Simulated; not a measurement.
# C₇H₉N: a spread of methods and bases, part 2 of 2

Gaussian basis; the settings change from run to run.

## Step 7: B97M-V/def2-TZVPD

Input file in.yaml:

```yaml
crystal:
  periodic: [false, false, false]
  atoms:
    - {symbol: C, position_ang: [1.625459, -2.298341, 0.146169]}
    - {symbol: C, position_ang: [0.749712, -1.087792, 0.076540]}
    - {symbol: C, position_ang: [1.195617, 0.120966, -0.443070]}
    - {symbol: C, position_ang: [0.341403, 1.206934, -0.483247]}
    - {symbol: C, position_ang: [-0.957448, 1.072397, -0.000542]}
    - {symbol: C, position_ang: [-1.927076, 2.210958, -0.017722]}
    - {symbol: N, position_ang: [-1.395533, -0.081193, 0.499857]}
    - {symbol: C, position_ang: [-0.564177, -1.113262, 0.531445]}
    - {symbol: H, position_ang: [1.958980, -2.605471, -0.848804]}
    - {symbol: H, position_ang: [2.520769, -2.107628, 0.743990]}
    - {symbol: H, position_ang: [1.096278, -3.140136, 0.595646]}
    - {symbol: H, position_ang: [2.211351, 0.212154, -0.816075]}
    - {symbol: H, position_ang: [0.674903, 2.156575, -0.885665]}
    - {symbol: H, position_ang: [-2.810344, 1.945595, -0.603354]}
    - {symbol: H, position_ang: [-2.270042, 2.429826, 0.996164]}
    - {symbol: H, position_ang: [-1.483691, 3.113074, -0.440696]}
    - {symbol: H, position_ang: [-0.966159, -2.034657, 0.949373]}
basis:
  gaussian: {orbitals: def2-TZVPD}
hamiltonian: {xc: {name: B97M-V}}
output: {forces: true}
```

Started as:

```
$ dft run in.yaml --threads 2 --pin off --events-out ev --progress --plain --max-ram 31744MiB --backend cuda --devices 0, --max-vram 18GiB
```

The log of the run (excerpt; [...] marks lines left out):

```text
Functional definition: B97M-V
  name "B97M-V"
  cite "Mardirossian & Head-Gordon, J. Chem. Phys. 142, 074111 (2015) doi:10.1063/1.4907719"
  cite "Becke, J. Chem. Phys. 107, 8554 (1997) doi:10.1063/1.475007"
  cite "Vydrov & Van Voorhis, J. Chem. Phys. 133, 244103 (2010) doi:10.1063/1.3521275"
  # Of w^i u^j: cxij and so on, Table III.
[...]
  gx(w, u) = cx00 + cx01*u + cx02*u^2 + (cx10 + cx11*u)*w
  gss(w, u) = css00 + css02*u^2 + css10*w + (css32*w^3 + css42*w^4)*u^2
  gos(w, u) = cos00 + cos01*u + cos03*u^3 + cos10*w + cos32*w^3*u^2
[...]
      + integral(e_c_pw_mod_opposite_spin*gos(b97_w_opposite, b97_u_opposite)) + vv10(b, c)
1856 factors; their error is unknown
[...]
mean field -8899.34464257 eV, -327.0448834221 hartree, gradient 8.9e-5 eV, S^2 0.000000; 0 other end points of the search recorded, 0 dependent functions left out
[...]
Atom 7 at    -0.564177    -1.113262     0.531445 Å, force     0.061574    -0.118788     0.015780 eV/Å
Atom 8 at     1.958980    -2.605471    -0.848804 Å, force    -0.030604     0.035346     0.157696 eV/Å
Atom 9 at     2.520769    -2.107628     0.743990 Å, force    -0.121856    -0.045257    -0.100715 eV/Å
Atom 10 at     1.096278    -3.140136     0.595646 Å, force     0.087622     0.124796    -0.070291 eV/Å
Atom 11 at     2.211351     0.212154    -0.816075 Å, force    -0.153342    -0.021648     0.058684 eV/Å
Atom 12 at     0.674903     2.156575    -0.885665 Å, force    -0.053095    -0.142227     0.061544 eV/Å
Atom 13 at    -2.810344     1.945595    -0.603354 Å, force     0.119128     0.059340     0.101211 eV/Å
Atom 14 at    -2.270042     2.429826     0.996164 Å, force     0.029809    -0.020788    -0.163441 eV/Å
Atom 15 at    -1.483691     3.113074    -0.440696 Å, force    -0.074182    -0.143120     0.068181 eV/Å
Atom 16 at    -0.966159    -2.034657     0.949373 Å, force     0.062908     0.145826    -0.066383 eV/Å
Dipole moment:     0.390927     0.031113    -0.142864 e Å
```

Wall time 6 s (1 × H100 (card shared with other runs) with 2 threads of AMD EPYC 7R13, shared host); peak host memory 0.98 GiB.

Largest force 0.175 eV/Å, dipole 2.00 D.

## Step 8: r2SCAN/def2-mTZVPP

Options: multiplicity 3, restricted open-shell orbitals, D3(BJ) with three-body dispersion.

Edit in.yaml of step 7 so:

```diff
@@ -21,4 +21,5 @@
 basis:
-  gaussian: {orbitals: def2-TZVPD}
-hamiltonian: {xc: {name: B97M-V}}
+  gaussian: {orbitals: def2-mTZVPP}
+magnetization: {spin_polarized: false, initial_magnetization: 2}
+hamiltonian: {xc: {name: r2SCAN}, dispersion: d3bjatm}
 output: {forces: true}
```

Started as:

```
$ dft run in.yaml --threads 2 --pin off --events-out ev --progress --plain --max-ram 31744MiB --backend cpu
```

The log of the run (excerpt; [...] marks lines left out):

```text
Functional definition: r2SCAN
  name "r2SCAN"
  cite "Furness, Kaplan, Ning, Perdew & Sun, J. Phys. Chem. Lett. 11, 8208 (2020) doi:10.1021/acs.jpclett.0c02405"
  cite "Furness, Kaplan, Ning, Perdew & Sun, J. Phys. Chem. Lett. 11, 9248 (2020) doi:10.1021/acs.jpclett.0c03077"
  parent r2scan
[...]
1964 factors; their error is unknown
[...]
mean field -8889.21503494 eV, -326.6726272077 hartree, gradient 2.1e-6 eV, S^2 2.000000; 12 other end points of the search recorded, 0 dependent functions left out
[...]
reference -8889.21504806 eV, -326.6726276899 hartree; 30, 28 occupied and 172, 174 virtual orbitals, 1964 factors
Total energy: -8889.34382909 eV, -326.6773603054 hartree
Atom 0 at     1.625459    -2.298341     0.146169 Å, force    -0.747939    -0.026646    -0.227745 eV/Å
Atom 1 at     0.749712    -1.087792     0.076540 Å, force    -0.199377    -1.510530     1.145064 eV/Å
[...]
Atom 7 at    -0.564177    -1.113262     0.531445 Å, force    -0.173663    -1.076290     1.481676 eV/Å
Atom 8 at     1.958980    -2.605471    -0.848804 Å, force     0.156414     0.033151    -0.117342 eV/Å
Atom 9 at     2.520769    -2.107628     0.743990 Å, force     0.109655     0.241321     0.010075 eV/Å
Atom 10 at     1.096278    -3.140136     0.595646 Å, force    -0.014040    -0.024567     0.029690 eV/Å
Atom 11 at     2.211351     0.212154    -0.816075 Å, force    -0.006586     0.014995     0.129295 eV/Å
Atom 12 at     0.674903     2.156575    -0.885665 Å, force    -0.049715     0.119926     0.178474 eV/Å
Atom 13 at    -2.810344     1.945595    -0.603354 Å, force    -0.109162    -0.164826    -0.019364 eV/Å
Atom 14 at    -2.270042     2.429826     0.996164 Å, force    -0.212798     0.038065     0.160244 eV/Å
Atom 15 at    -1.483691     3.113074    -0.440696 Å, force     0.044865    -0.011465     0.017772 eV/Å
Atom 16 at    -0.966159    -2.034657     0.949373 Å, force    -0.072698    -0.169128    -0.332460 eV/Å
Dipole moment:     0.217628    -0.048738    -0.037872 e Å
```

Wall time 2.8 min (2 threads of AMD EPYC 7R13, shared host); peak memory 0.84 GiB.

Largest force 3.380 eV/Å, dipole 1.09 D.

## Step 9: B2GP-PLYP/aug-pcseg-2

Set apart from the defaults: atoms shaken by 0.03 Å.

Input file in.yaml:

```yaml
crystal:
  periodic: [false, false, false]
  atoms:
    - {symbol: C, position_ang: [1.618203, -2.344483, 0.124547]}
    - {symbol: C, position_ang: [0.707293, -1.077645, 0.070675]}
    - {symbol: C, position_ang: [1.205384, 0.133663, -0.463432]}
    - {symbol: C, position_ang: [0.305993, 1.191957, -0.470188]}
    - {symbol: C, position_ang: [-0.942912, 1.056445, -0.012964]}
    - {symbol: C, position_ang: [-1.885753, 2.200935, -0.026068]}
    - {symbol: N, position_ang: [-1.384940, -0.048073, 0.509704]}
    - {symbol: C, position_ang: [-0.566853, -1.106306, 0.503581]}
    - {symbol: H, position_ang: [1.911338, -2.569596, -0.860426]}
    - {symbol: H, position_ang: [2.517526, -2.120040, 0.737112]}
    - {symbol: H, position_ang: [1.035939, -3.097402, 0.541614]}
    - {symbol: H, position_ang: [2.246965, 0.236482, -0.760582]}
    - {symbol: H, position_ang: [0.705490, 2.154192, -0.863639]}
    - {symbol: H, position_ang: [-2.806868, 1.954528, -0.586919]}
    - {symbol: H, position_ang: [-2.299864, 2.404127, 1.013673]}
    - {symbol: H, position_ang: [-1.475299, 3.104652, -0.458402]}
    - {symbol: H, position_ang: [-0.967568, -2.012393, 0.942993]}
basis:
  gaussian: {orbitals: aug-pcseg-2}
hamiltonian: {xc: {name: B2GP-PLYP}}
output: {forces: true}
```

Started as:

```
$ dft run in.yaml --threads 2 --pin off --events-out ev --progress --plain --max-ram 31744MiB --backend cuda --devices 0, --max-vram 18GiB
```

The log of the run:

```text
Functional definition: B2GP-PLYP
  name "B2GP-PLYP"
  cite "Karton, Tarnopolsky, Lamère, Schatz & Martin, J. Phys. Chem. A 112, 12868 (2008) doi:10.1021/jp801805p"
  cite "Becke, Phys. Rev. A 38, 3098 (1988) doi:10.1103/PhysRevA.38.3098"
  cite "Lee, Yang & Parr, Phys. Rev. B 37, 785 (1988) doi:10.1103/PhysRevB.37.785"
  parameter a = 0.65
  parameter c = 0.36
  exchange = (1 - a)*b88_x + a*exact_x
  correlation = (1 - c)*lyp_c + c*(mp2_os + mp2_ss)
3459 factors; integrals over basis functions are off by at most 9.0e-4 eV
mean field evaluation 1: about -8865.2169 eV, gradient 5.8e1 eV
mean field evaluation 2: about -8865.4737 eV, gradient 5.8e1 eV
mean field evaluation 4: about -8873.7299 eV, gradient 6.3e0 eV
mean field evaluation 8: about -8873.8322 eV, gradient 1.7e-1 eV
mean field evaluation 16: about -8873.8323 eV, gradient 3.2e-4 eV
mean field -8873.83226967 eV, -326.1073210108 hartree, gradient 3.0e-6 eV, S^2 0.000000; 0 other end points of the search recorded, 2 dependent functions left out
8 core orbitals not correlated: weight in the atoms' cores, before any rotation towards them, 1.000 or more for the frozen orbitals, at most 0.000 for the correlated occupied ones
reference -8873.83244919 eV, -326.1073276081 hartree; 21, 21 occupied and 544, 544 virtual orbitals, 3459 factors
second order -41.78441214 eV of doubles, -0.00000000 eV of singles
the calculation of the forces begins
Total energy: -8888.87483756 eV, -326.6601251846 hartree
Atom 0 at     1.618203    -2.344483     0.124547 Å, force    -0.061653     3.260510     0.754582 eV/Å
Atom 1 at     0.707293    -1.077645     0.070675 Å, force     3.355672    -0.554779    -1.171537 eV/Å
Atom 2 at     1.205384     0.133663    -0.463432 Å, force    -0.886210    -0.690403     0.912149 eV/Å
Atom 3 at     0.305993     1.191957    -0.470188 Å, force     4.138217     1.308775    -1.861378 eV/Å
Atom 4 at    -0.942912     1.056445    -0.012964 Å, force    -1.879546     1.380742     0.486464 eV/Å
Atom 5 at    -1.885753     2.200935    -0.026068 Å, force    -1.949481     0.491352     0.985274 eV/Å
Atom 6 at    -1.384940    -0.048073     0.509704 Å, force    -0.652567    -1.844042     0.392683 eV/Å
Atom 7 at    -0.566853    -1.106306     0.503581 Å, force    -1.655006    -0.077467     1.006935 eV/Å
Atom 8 at     1.911338    -2.569596    -0.860426 Å, force     0.439127    -0.531022    -1.073403 eV/Å
Atom 9 at     2.517526    -2.120040     0.737112 Å, force    -0.658986    -0.363457    -0.386334 eV/Å
Atom 10 at     1.035939    -3.097402     0.541614 Å, force    -0.573857    -1.588833     0.709116 eV/Å
Atom 11 at     2.246965     0.236482    -0.760582 Å, force    -0.396926    -0.005800    -0.066413 eV/Å
Atom 12 at     0.705490     2.154192    -0.863639 Å, force    -0.744954    -0.747840     0.392927 eV/Å
Atom 13 at    -2.806868     1.954528    -0.586919 Å, force     0.585688    -0.015422     0.067927 eV/Å
Atom 14 at    -2.299864     2.404127     1.013673 Å, force     0.839059    -0.122689    -1.208127 eV/Å
Atom 15 at    -1.475299     3.104652    -0.458402 Å, force     0.130291     0.064290     0.129517 eV/Å
Atom 16 at    -0.967568    -2.012393     0.942993 Å, force    -0.028869     0.036082    -0.070381 eV/Å
Dipole moment:     0.430371     0.010241    -0.155712 e Å
```

Run time: 19 s. Hardware: 1 × H100 (card shared with other runs) with 2 threads of AMD EPYC 7R13, shared host; peak host memory 5.8 GiB.

Largest force 4.723 eV/Å, dipole 2.20 D.

## Step 10: All runs side by side

```tsv
level	charge	multiplicity	geometry	functions	energy (eV)	time
r2SCAN50/6-31++G**	0	1	relaxed	206	-8889.630	37 s
rPW86-PBE/STO-3G	0	1	relaxed	49	-8805.835	2.4 s
B2PLYP/6-31G*	0	3	relaxed	138	-8881.175	69 s
RPBE/def2-TZVPD	0	1	shaken	377	-8898.958	11 s
B2PLYP/def2-TZVPD	0	1	shaken	377	-8886.548	12 s
B97M-V/def2-TZVPD	0	1	relaxed	377	-8899.345	6 s
r2SCAN/def2-mTZVPP	0	3	relaxed	202	-8889.344	2.8 min
B2GP-PLYP/aug-pcseg-2	0	1	shaken	575	-8888.875	19 s
```

## Step 11: Results

This closing draws on all 2 parts.

```
                                         quantity                        value
                                             runs                            8
                                         quickest      rPW86-PBE/STO-3G, 2.4 s
                                          slowest  r2SCAN/def2-mTZVPP, 2.8 min
spread of total energies, same state and geometry                      93.5 eV
                  dipole, same state and geometry               2.00 to 2.19 D
```

What this shows: r2SCAN/def2-mTZVPP took 71 times as long as rPW86-PBE/STO-3G. The jobs differ in tasks and options as well as level. The totals spread over 94 eV; they can't be compared across methods or bases. At the PBE0-D4/def2-TZVP geometry and in the same state, runs without warnings or point charges leave forces up to 0.35 eV/Å (r2SCAN50/6-31++G**), against 11.3 eV/Å where the atoms were moved.
